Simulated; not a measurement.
# Ge (P6_3/mmc): equation of state with a fit from a Python script

Wanted for Ge (P6_3/mmc): an equation of state with a fit.

Program: an electronic-structure code through its Python package. Level of theory: DFT PBEsol, plane waves, PAW. These are calculated values, not measurements.

**1. The structure**

Symmetry: P6_3/mmc, No. 194, hexagonal system. The conventional cell has a = 3.998 Å, b = 3.998 Å, c = 6.599 Å, α = 90.00°, β = 90.00°, γ = 120.00°. Ge (site symmetry 3m) has 4 Ge at 2.45 to 2.47 Å in its first shell of neighbours.

No structure file is read: the coordinates are typed or built in the script.

**2. The script**

Contents of ge.py:

```python
# -*- coding: utf-8 -*-
"""Energy against volume for Ge, with a fit."""

import dft as az
import numpy as np
from pymatgen.analysis.eos import EOS

SETTINGS = {
    "functional": "pbesol",
    "cutoff_ev": 470,
    "occupations": "fermi_dirac",
    "sigma": 0.15,
    "mesh": (8, 8, 4),
}

vectors0 = np.array([
    [3.997586, 0.0, 0.0],
    [-1.998793, 3.462011, 0.0],
    [0.0, 0.0, 6.599378],
])
sites = [
    ("Ge", (2 / 3, 1 / 3, 0.062901)),
    ("Ge", (1 / 3, 2 / 3, 0.562901)),
    ("Ge", (2 / 3, 1 / 3, 0.437099)),
    ("Ge", (1 / 3, 2 / 3, 0.937099)),
]


def on_lattice(cell):
    crystal = az.Crystal(lattice=az.Lattice.of(cell))
    for symbol, position in sites:
        crystal = crystal.atom(symbol, position)
    return crystal


def main():
    # scale the volume, keep shape and fractions
    volumes, energies = [], []
    for scale in np.linspace(0.88, 1.12, 7):
        cell = vectors0 * scale ** (1 / 3)
        calc = (
            on_lattice(cell).calculation()
            .functional(SETTINGS["functional"])
            .basis(SETTINGS["cutoff_ev"])
            .occupations(SETTINGS["occupations"], width=SETTINGS["sigma"])
            .kpoints(*SETTINGS["mesh"])
        )
        summary = calc.run(threads=1, backend="cpu").report
        volumes.append(abs(np.linalg.det(cell)) / len(sites))
        energies.append(summary["free_energy_ev"] / len(sites))
        print(f"V = {volumes[-1]:8.4f} A^3/atom  F = {energies[-1]:.5f} eV/atom")

    for form in ["birch_murnaghan", "murnaghan"]:
        fit = EOS(eos_name=form).fit(volumes, energies)
        print(f"{form:18s} V0 {fit.v0:8.4f} A^3/atom  B0 {fit.b0_GPa:7.1f} GPa  B1 {fit.b1:5.2f}")


if __name__ == "__main__":
    main()
```

**3. The calls as engine input**

The engine receives this input (first run):

```yaml
crystal:
  lattice:
    - [3.8308225881432376, 0.0, 0.0]
    - [-1.9154112940716188, 3.3175896501539572, 0.0]
    - [0.0, 0.0, 6.324078158692656]
  atoms:
    - { symbol: Ge, position: [0.6666666666666666, 0.3333333333333333, 0.062901] }
    - { symbol: Ge, position: [0.3333333333333333, 0.6666666666666666, 0.562901] }
    - { symbol: Ge, position: [0.6666666666666666, 0.3333333333333333, 0.437099] }
    - { symbol: Ge, position: [0.3333333333333333, 0.6666666666666666, 0.937099] }
basis:
  ecutwfc: 470.0
kpoints:
  mp_grid:
    grid: [8, 8, 4]
hamiltonian:
  xc: pbesol
scf:
  occupations:
    method: fermi_dirac
    width: 0.15
```

**4. The run**

Command:

```bash
$ python ge.py
```

Output:

```text
V =  20.0933 A^3/atom  F = -4253.39470 eV/atom
V =  21.0067 A^3/atom  F = -4253.44646 eV/atom
V =  21.9200 A^3/atom  F = -4253.47380 eV/atom
V =  22.8333 A^3/atom  F = -4253.48188 eV/atom
V =  23.7467 A^3/atom  F = -4253.47480 eV/atom
V =  24.6600 A^3/atom  F = -4253.45554 eV/atom
V =  25.5733 A^3/atom  F = -4253.42653 eV/atom
birch_murnaghan    V0  22.8275 A^3/atom  B0    66.8 GPa  B1  4.76
murnaghan          V0  22.8289 A^3/atom  B0    66.4 GPa  B1  4.71
```

Wall time 17 s (1 thread of Intel Xeon 6975P-C (Granite Rapids), shared host); peak memory 0.54 GiB.

**5. Inputs of later runs**

The engine's inputs for some of the other runs:

Run 3, against run 1:

```diff
@@ -3,3 +3,3 @@
-    - [3.8308225881432376, 0.0, 0.0]
-    - [-1.9154112940716188, 3.3175896501539572, 0.0]
-    - [0.0, 0.0, 6.324078158692656]
+    - [3.943557944549779, 0.0, 0.0]
+    - [-1.9717789722748895, 3.415221331865962, 0.0]
+    - [0.0, 0.0, 6.510186282668347]
```

Run 4, against run 1:

```diff
@@ -3,3 +3,3 @@
-    - [3.8308225881432376, 0.0, 0.0]
-    - [-1.9154112940716188, 3.3175896501539572, 0.0]
-    - [0.0, 0.0, 6.324078158692656]
+    - [3.997586, 0.0, 0.0]
+    - [-1.998793, 3.462011, 0.0]
+    - [0.0, 0.0, 6.599378]
```

Run 7, against run 1:

```diff
@@ -3,3 +3,3 @@
-    - [3.8308225881432376, 0.0, 0.0]
-    - [-1.9154112940716188, 3.3175896501539572, 0.0]
-    - [0.0, 0.0, 6.324078158692656]
+    - [4.151488345328509, 0.0, 0.0]
+    - [-2.0757441726642547, 3.5952943396087282, 0.0]
+    - [0.0, 0.0, 6.853446268177187]
```

**6. The engine's runs**

The 7 runs, in the order started:

| run | volume (Å³/atom) | energy from run 4 (meV/atom) | SCF cycles | CPU time (s) |
| --- | --- | --- | --- | --- |
| 1 | 20.093 | 87.18 | 7 | 1.9 |
| 2 | 21.007 | 35.41 | 7 | 1.8 |
| 3 | 21.920 | 8.08 | 8 | 2.2 |
| 4 | 22.833 | 0.00 | 8 | 2.2 |
| 5 | 23.747 | 7.08 | 8 | 2.4 |
| 6 | 24.660 | 26.34 | 8 | 2.5 |
| 7 | 25.573 | 55.35 | 8 | 2.4 |

Energies are free energies F = E - TS of the smeared occupations. 

**7. Results**

| quantity | value |
| --- | --- |
| runs compared | 7 |
| range of energy | 87.18 meV/atom |
| lowest point, volume (Å³/atom) | 22.833 |
| equilibrium volume (fit) | 22.83 Å³/atom |
| bulk modulus (fit) | 67 GPa |

**Reading.** A third-order Birch-Murnaghan fit through the 7 points has its minimum at 22.83 Å³ an atom, 0.0 % below the typed cell, with a bulk modulus of 67 GPa. From that minimum the energy rises by 87.2 meV an atom on the compressed side and 55.4 meV on the expanded side. What to keep in mind:
- Shape and fractional positions are held along the curve, so the bulk modulus is an upper value where they are free to relax, by a factor of two or more in layered or hydrogen-bonded cells.
- This isn't the structure that Ge takes at ambient conditions.
